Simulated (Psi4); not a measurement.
**CH3I (methyl iodide): HF/3-21G**

Aim: the vertical electron affinity of CH3I (methyl iodide) at HF/3-21G, from 2 runs. 

The results are computed with Psi4 1.11.

4 further runs of the same task are left out: 1 that didn't finish, 3 set aside as unsound or not needed.

**Experimental background.**

From NIST CCCBDB, for the gas: dipole moment 1.62 D.

How close the calculation comes is told below.

### Step 1. The molecule

CH3I: 5 atoms, total charge 0, spin state singlet. SMILES: `CI`. The shape is that of a PBE0-D4/def2-TZVP optimisation.

Bond lengths: C1–I2 2.129 Å, C1–H3 1.086 Å, C1–H4 1.086 Å, C1–H5 1.086 Å. Angles: I2–C1–H3 107.7°, I2–C1–H4 107.7°, I2–C1–H5 107.7°, H3–C1–H4 111.2°, H3–C1–H5 111.2°, H4–C1–H5 111.2°.

### Step 2. A single-point energy at HF/3-21G

Input file ch3i.json:

```json
{
 "schema_name": "qcschema_input",
 "schema_version": 1,
 "molecule": {
  "schema_name": "qcschema_molecule",
  "schema_version": 2,
  "symbols": ["C", "I", "H", "H", "H"],
  "geometry": [-0.08333692, -0.30751513, 0.28946825, 0.6955326, 2.56649374, -2.41593926, 1.43742018, -1.68108146, 0.19547327, -0.16673054, 0.58093961, 2.13661884, -1.88288532, -1.15881785, -0.2056211],
  "molecular_charge": 0,
  "molecular_multiplicity": 1,
  "fix_symmetry": "c1"
 },
 "driver": "energy",
 "model": {
  "method": "scf",
  "basis": "3-21G"
 },
 "keywords": {
  "reference": "rhf",
  "puream": true,
  "e_convergence": 1e-09,
  "d_convergence": 1e-08,
  "scf_type": "pk",
  "scf_properties": ["DIPOLE", "WIBERG_LOWDIN_INDICES", "MAYER_INDICES"]
 }
}
```

Run with:

```console
psi4 --qcschema ch3i.json -n 1 --memory 2200MB
```

stdout:

```text
Psi4 1.11 release

   => Loading Basis Set <=

    Name: 3-21G
    Role: ORBITAL
    Keyword: BASIS

         ---------------------------------------------------------
                                   SCF
                              RHF Reference
                        1 Threads,   2098 MiB Core
         ---------------------------------------------------------

  ==> Geometry <==

    Molecular point group: c1
    Full point group: C1

    Geometry (in Bohr), charge = 0, multiplicity = 1:

       Center              X                  Y                   Z               Mass
    ------------   -----------------  -----------------  -----------------  -----------------
         C           -0.693852114187    -2.560297064656     2.410098982618    12.000000000000
         I            0.085017405813     0.313711805344    -0.295308527382   126.904471900000
         H            0.826904985813    -3.933863394656     2.316104002618     1.007825032230
         H           -0.777245734187    -1.671842324656     4.257249572618     1.007825032230
         H           -2.493400514187    -3.411599784656     1.915009632618     1.007825032230

  Running in c1 symmetry.

  Rotational constants: A =      5.21312  B =      0.25303  C =      0.25303 [cm^-1]
  Rotational constants: A = 156285.50166  B =   7585.60636  C =   7585.60535 [MHz]
  Nuclear repulsion =  120.244507915157811

  Charge       = 0
  Multiplicity = 1
  Electrons    = 62
  Nalpha       = 31
  Nbeta        = 31

  ==> Algorithm <==

  SCF Algorithm Type is PK.
  DIIS enabled.
  MOM disabled.
  Fractional occupation disabled.
  Guess Type is SAD.
  Energy threshold   = 1.00e-09
  Density threshold  = 1.00e-08
  Integral threshold = 1.00e-12

  ==> Primary Basis <==

  Basis Set: 3-21G
    Blend: 3-21G
    Number of shells: 24
    Number of basis functions: 46
    Number of Cartesian functions: 48
    Spherical Harmonics?: true
    Max angular momentum: 2

  ==> Integral Setup <==

  Using in-core PK algorithm.
   Calculation information:
      Number of atoms:                   5
      Number of AO shells:              24
      Number of primitives:             51
      Number of atomic orbitals:        48
      Number of basis functions:        46

      Integral cutoff                 1.00e-12
      Number of threads:                 1

  Performing in-core PK
  Using 1169642 doubles for integral storage.
  We computed 42010 shell quartets total.
  Whereas there are 45150 unique shell quartets.

  ==> DiskJK: Disk-Based J/K Matrices <==

    J tasked:                  Yes
    K tasked:                  Yes
    wK tasked:                  No
    Memory [MiB]:             1573
    Schwarz Cutoff:          1E-12

  Minimum eigenvalue in the overlap matrix is 3.9778670968E-02.
  Reciprocal condition number of the overlap matrix is 1.0062120848E-02.
    Using symmetric orthogonalization.

  ==> Pre-Iterations <==

  SCF Guess: Superposition of Atomic Densities via on-the-fly atomic UHF (no occupation information).

   -------------------------
    Irrep   Nso     Nmo
   -------------------------
     A         46      46
   -------------------------
    Total      46      46
   -------------------------

  ==> Iterations <==

                        Total Energy        Delta E     RMS |[F,P]|

   @RHF iter SAD: -6925.12303805902593   -6.92512e+03   0.00000e+00
   @RHF iter   1: -6926.66259527606053   -1.53956e+00   5.12693e-03 ADIIS/DIIS
   @RHF iter   2: -6926.69882925393813   -3.62340e-02   9.11162e-04 ADIIS/DIIS
   @RHF iter   3: -6926.70008503917234   -1.25579e-03   2.51218e-04 ADIIS/DIIS
   @RHF iter   4: -6926.70019039378531   -1.05355e-04   8.61353e-05 DIIS
   @RHF iter   5: -6926.70020341796044   -1.30242e-05   1.33114e-05 DIIS
   @RHF iter   6: -6926.70020381740324   -3.99443e-07   1.97652e-06 DIIS
   @RHF iter   7: -6926.70020383047813   -1.30749e-08   4.66112e-07 DIIS
   @RHF iter   8: -6926.70020383116935   -6.91216e-10   2.64445e-08 DIIS
   @RHF iter   9: -6926.70020383116753    1.81899e-12   3.56376e-09 DIIS
  Energy and wave function converged.

  ==> Post-Iterations <==

    Orbital Energies [Eh]
    ---------------------

    Doubly Occupied:

       1A   -1169.993052     2A   -180.035527     3A   -168.278001
       4A   -168.277002     5A   -168.277002     6A    -37.806571
       7A    -32.698400     8A    -32.694351     9A    -32.694351
      10A    -24.149333    11A    -24.147722    12A    -24.147722
      13A    -24.143754    14A    -24.143754    15A    -11.221316
      16A     -7.236539    17A     -5.370243    18A     -5.358289
      19A     -5.358289    20A     -2.413480    21A     -2.408377
      22A     -2.408377    23A     -2.395449    24A     -2.395449
      25A     -1.001267    26A     -0.799993    27A     -0.606021
      28A     -0.606017    29A     -0.458257    30A     -0.354817
      31A     -0.354817

    Virtual:

      32A      0.123506    33A      0.285764    34A      0.312793
      35A      0.312795    36A      0.553973    37A      0.594931
      38A      0.594931    39A      0.605895    40A      0.916636
      41A      0.916638    42A      1.017547    43A      1.301976
      44A      1.314100    45A      1.314106    46A      1.865524

    Final Occupation by Irrep:
              A
    DOCC [    31 ]
    NA   [    31 ]
    NB   [    31 ]

  @RHF Final Energy: -6926.70020383116753

   => Energetics <=

    Nuclear Repulsion Energy =            120.2445079151578113
    One-Electron Energy =               -9769.4223422864106396
    Two-Electron Energy =                2722.4776305400846468
    Total Energy =                      -6926.7002038311675278

Computation Completed

Properties will be evaluated at   0.000000,   0.000000,   0.000000 [a0]

Properties computed using the SCF density matrix

 Multipole Moments:

 ------------------------------------------------------------------------------------
     Multipole            Electronic (a.u.)      Nuclear  (a.u.)        Total (a.u.)
 ------------------------------------------------------------------------------------

 L = 1.  Multiply by 2.5417464519 to convert [e a0] to [Debye]
 Dipole X            :          1.9600663           -2.1009314           -0.1408651
 Dipole Y            :          7.2325790           -7.7523622           -0.5197832
 Dipole Z            :         -6.8083112            7.2976052            0.4892940
 Magnitude           :                                                    0.7276168

 ------------------------------------------------------------------------------------

  Mayer Bond Indices:

  Irrep: 1 Size: 5 x 5

                 1                   2                   3                   4                   5

    1     0.00000000000000     0.93934853424416     0.89704076209672     0.89704198084808     0.89704023236637
    2     0.93934853424416     0.00000000000000    -0.00049969766169    -0.00049986969757    -0.00049992276511
    3     0.89704076209672    -0.00049969766169     0.00000000000000    -0.00436903978859    -0.00436906165212
    4     0.89704198084808    -0.00049986969757    -0.00436903978859     0.00000000000000    -0.00436913062809
    5     0.89704023236637    -0.00049992276511    -0.00436906165212    -0.00436913062809     0.00000000000000

  Atomic Valences:

 #  #
 Irrep: 1
      1:    3.630471509555335
      2:    0.937849044119782
      3:    0.887802962994321
      4:    0.887803940733827
      5:    0.887802117321056

  Wiberg Bond Indices using Orthogonal Lowdin Orbitals:

  Irrep: 1 Size: 5 x 5

                 1                   2                   3                   4                   5

    1     0.00000000000000     1.07508465012550     0.97397011754517     0.97396994514991     0.97397041467524
    2     1.07508465012550     0.00000000000000     0.01633185825595     0.01633180609583     0.01633182409003
    3     0.97397011754517     0.01633185825595     0.00000000000000     0.00792008800503     0.00792028406947
    4     0.97396994514991     0.01633180609583     0.00792008800503     0.00000000000000     0.00792011912972
    5     0.97397041467524     0.01633182409003     0.00792028406947     0.00792011912972     0.00000000000000

  Atomic Valences:

 #  #
 Irrep: 1
      1:    3.996995127495826
      2:    1.124080138567311
      3:    1.006142347875628
      4:    1.006141958380488
      5:    1.006142641964461

	total time  =          1 seconds =       0.02 minutes

    Psi4 run time: 0:00:01.48
```

The result, in JSON:

```text
{
 "driver": "energy",
 "model": {
  "method": "scf",
  "basis": "3-21G"
 },
 "success": true,
 "return_result": -6926.7002038311675,
 "properties": {
  "calcinfo_nbasis": 46,
  "calcinfo_nmo": 46,
  "calcinfo_nalpha": 31,
  "calcinfo_nbeta": 31,
  "calcinfo_natom": 5,
  "nuclear_repulsion_energy": 120.24450791515781,
  "return_energy": -6926.7002038311675,
  "scf_one_electron_energy": -9769.42234228641,
  "scf_two_electron_energy": 2722.4776305400846,
  "scf_dipole_moment": [-0.1408651289918177, -0.5197832250607393, 0.489293962136756],
  "scf_total_energy": -6926.7002038311675,
  "scf_iterations": 9
 }
}
```

Run time: 3.3 s. Hardware: 1 thread of AMD EPYC 7R43 (Zen 3), shared host; peak memory 0.18 GiB.

[end of part 1 of 2]
